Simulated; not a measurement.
# SnH2+ (doublet): correlated methods under varied settings at scale of all distances = 0.871

What do other methods and options give for SnH2+ (doublet) at this geometry, and how long do they take?

Program: an electronic-structure code, Gaussian basis. Level of theory: the settings change from run to run. These are calculated values, not measurements.

9 further runs of the same task are left out: 7 that didn't finish, 2 set aside as unsound or not needed.

## (1) The geometry

The geometry derives from a PBE0/def2-TZVP stationary point (not a proven minimum). All distances are scaled together. No spin-orbit coupling is included. Elements past krypton take def2 core potentials.

3 atoms, charge 1, spin multiplicity 2.

Atoms are counted from 1 here; the program's logs count them from 0.

Bond lengths: Sn1–H2 1.442 Å, Sn1–H3 1.442 Å. Angles: H2–Sn1–H3 180.0°.

## (2) HF/def2-SVPD

in.yaml

```yaml
crystal:
  periodic: [false, false, false]
  atoms:
    - {symbol: Sn, position_ang: [0.000000, 0.000000, 0.000000]}
    - {symbol: H, position_ang: [0.000000, 0.000000, -1.441853]}
    - {symbol: H, position_ang: [0.000000, 0.000000, 1.441853]}
basis:
  gaussian: {orbitals: def2-SVPD}
total_charge: 1
magnetization: {spin_polarized: false, initial_magnetization: 1}
hamiltonian: {xc: hf}
accuracy: high
output: {orbitals: {seedname: orbitals}}
```

Run with:

```bash
$ dft run in.yaml --threads 1 --pin off --events-out ev --progress --plain --max-ram 2393MiB
```

Log:

```text
Functional definition: HF
  name "HF"
  cite "Fock, Z. Phys. 61, 126 (1930) doi:10.1007/BF01340294"
  parent pbe
  exchange = exact_x
  correlation = 0
1043 factors; integrals over basis functions are off by at most 3.0e-9 eV
mean field evaluation 1: about -5825.9130 eV, gradient 7.1e0 eV
mean field evaluation 2: about -5825.9390 eV, gradient 7.2e0 eV
mean field evaluation 4: about -5826.2001 eV, gradient 1.7e-1 eV
mean field evaluation 8: about -5826.2003 eV, gradient 3.2e-4 eV
mean field evaluation 16: about -5825.9400 eV, gradient 7.2e0 eV
mean field -5826.20030528 eV, -214.1089120788 hartree, gradient 8.0e-9 eV, S^2 0.750000; 0 other end points of the search recorded, 0 dependent functions left out
reference -5826.20030528 eV, -214.1089120788 hartree; 12, 11 occupied and 36, 37 virtual orbitals, 1043 factors
Total energy: -5826.20030528 eV, -214.1089120788 hartree
```

Run time: 0.93 s. Hardware: 1 thread of Arm Neoverse V1, shared host.

## (3) HF/def2-mTZVP

Edit in.yaml of step 2 so:

```diff
@@ -7,3 +7,3 @@
 basis:
-  gaussian: {orbitals: def2-SVPD}
+  gaussian: {orbitals: def2-mTZVP}
 total_charge: 1
@@ -12,2 +12,2 @@
 accuracy: high
-output: {orbitals: {seedname: orbitals}}
+output: {forces: true, orbitals: {seedname: orbitals}}
```

The command is unchanged.

Log:

```text
Functional definition: HF
  name "HF"
  cite "Fock, Z. Phys. 61, 126 (1930) doi:10.1007/BF01340294"
  parent pbe
  exchange = exact_x
  correlation = 0
854 factors; integrals over basis functions are off by at most 3.5e-9 eV
mean field evaluation 1: about -5825.7605 eV, gradient 7.5e0 eV
mean field evaluation 2: about -5825.8562 eV, gradient 7.7e0 eV
mean field evaluation 4: about -5826.1506 eV, gradient 4.6e-1 eV
mean field evaluation 8: about -5826.1510 eV, gradient 2.6e-5 eV
mean field evaluation 16: about -5826.1449 eV, gradient 2.1e0 eV
mean field -5826.15098653 eV, -214.1070996481 hartree, gradient 8.3e-8 eV, S^2 0.750000; 0 other end points of the search recorded, 0 dependent functions left out
the calculation of the forces begins
reference -5826.15098653 eV, -214.1070996481 hartree; 12, 11 occupied and 30, 31 virtual orbitals, 854 factors
Total energy: -5826.15098653 eV, -214.1070996481 hartree
Atom 0 at     0.000000     0.000000     0.000000 Å, force     0.000000    -0.000000    -0.000000 eV/Å
Atom 1 at     0.000000     0.000000    -1.441853 Å, force    -0.000000    -0.000000    -5.654710 eV/Å
Atom 2 at     0.000000     0.000000     1.441853 Å, force     0.000000     0.000000     5.654710 eV/Å
Dipole moment:    -0.000000     0.000000     0.000000 e Å
```

It took 1.2 s on 1 thread of Arm Neoverse V1, shared host.

## (4) CCSD on UHF/def2-SVP

in.yaml

```yaml
crystal:
  periodic: [false, false, false]
  atoms:
    - {symbol: Sn, position_ang: [0.000000, 0.000000, 0.000000]}
    - {symbol: H, position_ang: [0.000000, 0.000000, -1.441853]}
    - {symbol: H, position_ang: [0.000000, 0.000000, 1.441853]}
basis:
  gaussian: {orbitals: def2-SVP, fitting: {mean_field: def2-universal-jkfit}}
total_charge: 1
magnetization: {spin_polarized: true, initial_magnetization: 1}
correlation: {method: ccsd, electrons: outside_noble_gas}
output: {forces: true}
```

Same command.

Log:

```text
Functional definition: HF
  name "HF"
  cite "Fock, Z. Phys. 61, 126 (1930) doi:10.1007/BF01340294"
  parent pbe
  exchange = exact_x
  correlation = 0
254 factors; integrals over basis functions are off by at most 2.2e-1 eV
mean field evaluation 1: about -5825.9497 eV, gradient 5.7e0 eV
mean field evaluation 2: about -5826.2475 eV, gradient 1.7e0 eV
mean field evaluation 4: about -5826.2872 eV, gradient 2.3e-1 eV
mean field evaluation 8: about -5826.2475 eV, gradient 1.7e0 eV
mean field evaluation 16: about -5826.2874 eV, gradient 2.7e-1 eV
mean field evaluation 32: about -5826.2475 eV, gradient 1.7e0 eV
mean field -5826.28835018 eV, -214.1121476691 hartree, gradient 1.3e-6 eV, S^2 0.765363; 3 other end points of the search recorded, 0 dependent functions left out
determinant -5826.28835018 eV, -214.1121476691 hartree, with singles and doubles -5828.24195345 eV, -214.1839412651 hartree
determinant -5823.15755136 eV, -213.9970929346 hartree, with singles and doubles -5825.30139966 eV, -214.0758779065 hartree
9 core orbitals not correlated: weight in the atoms' cores, before any rotation towards them, 0.992 or more for the frozen orbitals, at most 0.007 for the correlated occupied ones
reference -5826.28835018 eV, -214.1121476691 hartree; 3, 2 occupied and 24, 25 virtual orbitals, 254 factors
second order -1.47113419 eV of doubles, -0.00000000 eV of singles
cycle   1  -1.94086132 eV  change   -8.1e-2 eV  update   1.1e-2
cycle   2  -1.94293074 eV  change   -2.1e-3 eV  update   3.1e-3
cycle   3  -1.94422992 eV  change   -1.3e-3 eV  update   7.1e-4
cycle   4  -1.94444452 eV  change   -2.1e-4 eV  update   1.6e-4
cycle   5  -1.94451143 eV  change   -6.7e-5 eV  update   4.8e-5
cycle   6  -1.94453874 eV  change   -2.7e-5 eV  update   1.3e-5
cycle   7  -1.94454236 eV  change   -3.6e-6 eV  update   3.4e-6
cycle   8  -1.94454222 eV  change    1.4e-7 eV  update   9.9e-7
the calculation of the forces begins
Total energy: -5828.23289240 eV, -214.1836082775 hartree
Atom 0 at     0.000000     0.000000     0.000000 Å, force     0.000000    -0.000000    -0.000000 eV/Å
Atom 1 at     0.000000     0.000000    -1.441853 Å, force    -0.000000     0.000000    -5.800624 eV/Å
Atom 2 at     0.000000     0.000000     1.441853 Å, force    -0.000000     0.000000     5.800624 eV/Å
Dipole moment:    -0.000000     0.000000    -0.000000 e Å
```

Wall time 0.75 s (1 thread of Arm Neoverse V1, shared host).

From the report: ⟨S²⟩ of the determinant 0.765 (pure doublet: 0.75); correlation -1.9445 eV; T1 0.012; largest double amplitude 0.08.

## (5) CCSD/def2-SVPD

in.yaml

```yaml
crystal:
  periodic: [false, false, false]
  atoms:
    - {symbol: Sn, position_ang: [0.000000, 0.000000, 0.000000]}
    - {symbol: H, position_ang: [0.000000, 0.000000, -1.441853]}
    - {symbol: H, position_ang: [0.000000, 0.000000, 1.441853]}
basis:
  gaussian: {orbitals: def2-SVPD}
total_charge: 1
magnetization: {spin_polarized: false, initial_magnetization: 1}
hamiltonian: {xc: {name: PBE0}}
correlation: {method: ccsd, electrons: outside_noble_gas, diis_vectors: 1}
```

Launched as before.

Log:

```text
Functional definition: PBE0
  name "PBE0"
  cite "Adamo & Barone, J. Chem. Phys. 110, 6158 (1999) doi:10.1063/1.478522"
  cite "Perdew, Burke & Ernzerhof, Phys. Rev. Lett. 77, 3865 (1996) doi:10.1103/PhysRevLett.77.3865"
  parent pbe
  parameter a = 0.25
  parameter kappa = 0.804
  parameter beta = 0.06672455060314922
  exchange = (1 - a)*pbe_x(kappa = kappa, mu = beta*pi^2/3) + a*exact_x
  correlation = pbe_c(beta = beta)
584 factors; integrals over basis functions are off by at most 3.7e-4 eV
mean field evaluation 1: about -5851.8636 eV, gradient 8.9e0 eV
mean field evaluation 2: about -5851.8710 eV, gradient 8.9e0 eV
mean field evaluation 4: about -5852.1598 eV, gradient 1.2e-1 eV
mean field evaluation 8: about -5852.1600 eV, gradient 6.4e-3 eV
mean field -5852.16004614 eV, -215.0629149591 hartree, gradient 2.8e-6 eV, S^2 0.750000; 0 other end points of the search recorded, 0 dependent functions left out
mean field evaluation 16: about -5825.9531 eV, gradient 5.7e0 eV
9 core orbitals not correlated: weight in the atoms' cores, before any rotation towards them, 0.991 or more for the frozen orbitals, at most 0.007 for the correlated occupied ones
reference -5826.00351721 eV, -214.1016802506 hartree; 3, 2 occupied and 36, 37 virtual orbitals, 584 factors
second order -1.60668826 eV of doubles, -0.15049741 eV of singles
cycle   1  -2.08771313 eV  change   -3.3e-1 eV  update   4.3e-2
cycle   2  -2.20817124 eV  change   -1.2e-1 eV  update   1.4e-2
cycle   3  -2.21280072 eV  change   -4.6e-3 eV  update   3.1e-3
cycle   4  -2.21380990 eV  change   -1.0e-3 eV  update   1.2e-3
cycle   5  -2.21329089 eV  change    5.2e-4 eV  update   3.9e-4
cycle   6  -2.21316990 eV  change    1.2e-4 eV  update   1.4e-4
cycle   7  -2.21307089 eV  change    9.9e-5 eV  update   5.6e-5
cycle   8  -2.21307026 eV  change    6.3e-7 eV  update   2.0e-5
cycle   9  -2.21306481 eV  change    5.5e-6 eV  update   6.9e-6
cycle  10  -2.21306621 eV  change   -1.4e-6 eV  update   2.7e-6
Total energy: -5828.21658342 eV, -214.1830089337 hartree
```

Wall time 1.8 s (1 thread of Arm Neoverse V1, shared host).

From the report: correlation -2.2131 eV; T1 0.027; largest double amplitude 0.07. The orbitals are Kohn-Sham ones, so correlation energy and T1 don't compare with those on Hartree-Fock orbitals.

## (6) CCSDT/def2-TZVP

in.yaml

```yaml
crystal:
  periodic: [false, false, false]
  atoms:
    - {symbol: Sn, position_ang: [0.000000, 0.000000, 0.000000]}
    - {symbol: H, position_ang: [0.000000, 0.000000, -1.441853]}
    - {symbol: H, position_ang: [0.000000, 0.000000, 1.441853]}
basis:
  gaussian: {orbitals: def2-TZVP}
total_charge: 1
magnetization: {spin_polarized: false, initial_magnetization: 1}
hamiltonian: {xc: {name: r2SCAN}, pseudopotentials: {relativity: none}}
correlation: {method: ccsdt, electrons: outside_noble_gas}
```

The command is unchanged.

Log:

```text
Functional definition: r2SCAN
  name "r2SCAN"
  cite "Furness, Kaplan, Ning, Perdew & Sun, J. Phys. Chem. Lett. 11, 8208 (2020) doi:10.1021/acs.jpclett.0c02405"
  cite "Furness, Kaplan, Ning, Perdew & Sun, J. Phys. Chem. Lett. 11, 9248 (2020) doi:10.1021/acs.jpclett.0c03077"
  parent r2scan
  parameter k0 = 0.174
  parameter k1 = 0.065
  parameter a1 = 4.9479
  exchange = r2scan_x(k0 = k0, k1 = k1, a1 = a1)
  correlation = r2scan_c
1008 factors; integrals over basis functions are off by at most 1.7e-7 eV
mean field evaluation 1: about -5853.8688 eV, gradient 1.4e1 eV
mean field evaluation 2: about -5853.8687 eV, gradient 1.4e1 eV
mean field evaluation 4: about -5854.4740 eV, gradient 3.2e0 eV
mean field evaluation 8: about -5854.4883 eV, gradient 2.1e0 eV
mean field evaluation 16: about -5854.4913 eV, gradient 1.7e-6 eV
mean field evaluation 32: about -5854.4913 eV, gradient 9.9e-7 eV
mean field -5854.49133801 eV, -215.1485883552 hartree, gradient 4.1e-6 eV, S^2 0.750000; 3 other end points of the search recorded, 0 dependent functions left out
9 core orbitals not correlated: weight in the atoms' cores, before any rotation towards them, 0.990 or more for the frozen orbitals, at most 0.008 for the correlated occupied ones
reference -5826.13659157 eV, -214.1065706428 hartree; 3, 2 occupied and 50, 51 virtual orbitals, 1008 factors
second order -1.83178514 eV of doubles, -0.21524172 eV of singles
cycle   1  -2.36220016 eV  change   -3.2e-1 eV  update   4.5e-2
cycle   2  -2.53058891 eV  change   -1.7e-1 eV  update   1.8e-2
cycle   3  -2.53409263 eV  change   -3.5e-3 eV  update   4.5e-3
cycle   4  -2.53615092 eV  change   -2.1e-3 eV  update   2.0e-3
cycle   5  -2.53659311 eV  change   -4.4e-4 eV  update   5.0e-4
cycle   6  -2.53630294 eV  change    2.9e-4 eV  update   1.8e-4
cycle   7  -2.53636454 eV  change   -6.2e-5 eV  update   4.8e-5
cycle   8  -2.53638108 eV  change   -1.7e-5 eV  update   1.4e-5
cycle   9  -2.53637345 eV  change    7.6e-6 eV  update   4.7e-6
cycle  10  -2.53637346 eV  change   -4.7e-9 eV  update   1.3e-6
cycle  11  -2.53637356 eV  change   -1.1e-7 eV  update   4.3e-7
Total energy: -5828.67296513 eV, -214.1997806520 hartree
```

It took 16 s on 1 thread of Arm Neoverse V1, shared host; peak memory 0.32 GiB.

From the report: correlation -2.5364 eV; T1 0.029; largest double amplitude 0.08. The orbitals are Kohn-Sham ones, so correlation energy and T1 don't compare with those on Hartree-Fock orbitals.

## (7) CCSDT(Q)/B on UHF/def2-mTZVP

in.yaml

```yaml
crystal:
  periodic: [false, false, false]
  atoms:
    - {symbol: Sn, position_ang: [0.000000, 0.000000, 0.000000]}
    - {symbol: H, position_ang: [0.000000, 0.000000, -1.441853]}
    - {symbol: H, position_ang: [0.000000, 0.000000, 1.441853]}
basis:
  gaussian: {orbitals: def2-mTZVP}
total_charge: 1
magnetization: {spin_polarized: true, initial_magnetization: 1}
correlation: {method: ccsdt_q_b, electrons: outside_noble_gas}
output: {forces: true}
```

The command is unchanged.

Log:

```text
Functional definition: HF
  name "HF"
  cite "Fock, Z. Phys. 61, 126 (1930) doi:10.1007/BF01340294"
  parent pbe
  exchange = exact_x
  correlation = 0
851 factors; integrals over basis functions are off by at most 1.7e-7 eV
mean field evaluation 1: about -5825.8559 eV, gradient 6.0e0 eV
mean field evaluation 2: about -5825.8838 eV, gradient 6.0e0 eV
mean field evaluation 4: about -5826.2519 eV, gradient 7.2e-1 eV
mean field evaluation 8: about -5826.2593 eV, gradient 8.8e-5 eV
mean field evaluation 16: about -5826.2567 eV, gradient 3.7e-1 eV
mean field evaluation 32: about -5826.2593 eV, gradient 5.0e-6 eV
mean field evaluation 64: about -5826.2593 eV, gradient 1.3e-3 eV
mean field -5826.25927613 eV, -214.1110792173 hartree, gradient 5.0e-6 eV, S^2 0.766640; 3 other end points of the search recorded, 0 dependent functions left out
determinant -5826.25927613 eV, -214.1110792173 hartree, with singles and doubles -5827.95056528 eV, -214.1732329474 hartree
determinant -5823.20143435 eV, -213.9987056046 hartree, with singles and doubles -5824.95931499 eV, -214.0633065266 hartree
9 core orbitals not correlated: weight in the atoms' cores, before any rotation towards them, 0.992 or more for the frozen orbitals, at most 0.007 for the correlated occupied ones
reference -5826.25927613 eV, -214.1110792173 hartree; 3, 2 occupied and 30, 31 virtual orbitals, 851 factors
second order -1.25038073 eV of doubles, -0.00000000 eV of singles
cycle   1  -1.53907392 eV  change   -2.9e-1 eV  update   4.9e-2
cycle   2  -1.71470528 eV  change   -1.8e-1 eV  update   2.2e-2
cycle   3  -1.72523266 eV  change   -1.1e-2 eV  update   5.8e-3
cycle   4  -1.72694948 eV  change   -1.7e-3 eV  update   1.7e-3
cycle   5  -1.72671145 eV  change    2.4e-4 eV  update   5.3e-4
cycle   6  -1.72661110 eV  change    1.0e-4 eV  update   1.3e-4
cycle   7  -1.72667892 eV  change   -6.8e-5 eV  update   4.5e-5
cycle   8  -1.72668562 eV  change   -6.7e-6 eV  update   1.5e-5
cycle   9  -1.72667899 eV  change    6.6e-6 eV  update   4.7e-6
cycle  10  -1.72668050 eV  change   -1.5e-6 eV  update   1.7e-6
cycle  11  -1.72668042 eV  change    7.5e-8 eV  update   4.9e-7
perturbative correction -0.00041771 eV, -0.0000153506 hartree
the calculation of the forces begins
Total energy: -5827.98637426 eV, -214.1745489029 hartree
Atom 0 at     0.000000     0.000000     0.000000 Å, force    -0.000000    -0.000000    -0.000000 eV/Å
Atom 1 at     0.000000     0.000000    -1.441853 Å, force    -0.000000     0.000000    -6.058795 eV/Å
Atom 2 at     0.000000     0.000000     1.441853 Å, force     0.000000    -0.000000     6.058795 eV/Å
Dipole moment:    -0.000000     0.000000    -0.000000 e Å
```

Wall time 21 s (1 thread of Arm Neoverse V1, shared host); peak memory 0.46 GiB.

From the report: ⟨S²⟩ of the determinant 0.767 (pure doublet: 0.75); correlation -1.7271 eV; T1 0.014; largest double amplitude 0.08.

## (8) The runs in one table

```csv
level,correlated,functions,energy (eV),time
HF/def2-SVPD,,48,-5826.2003,0.93 s
HF/def2-mTZVP,,42,-5826.1510,1.2 s
CCSD on UHF/def2-SVP,outside noble gas,36,-5828.2329,0.75 s
CCSD/def2-SVPD (on PBE0 orbitals),outside noble gas,48,-5828.2166,1.8 s
CCSDT/def2-TZVP (on r2SCAN orbitals),outside noble gas,62,-5828.6730,16 s
CCSDT(Q)/B on UHF/def2-mTZVP,outside noble gas,42,-5827.9864,21 s
```

## (9) Outcome

| quantity | value |
| --- | --- |
| runs | 6 |
| quickest | CCSD on UHF/def2-SVP, 0.75 s |
| slowest | CCSDT(Q)/B on UHF/def2-mTZVP, 21 s |

What this shows: Total energies in different bases, with other cores or another treatment of relativity can't be set against each other. CCSDT(Q)/B on UHF/def2-mTZVP took 27 times as long as CCSD on UHF/def2-SVP; the jobs differ in more than the method.
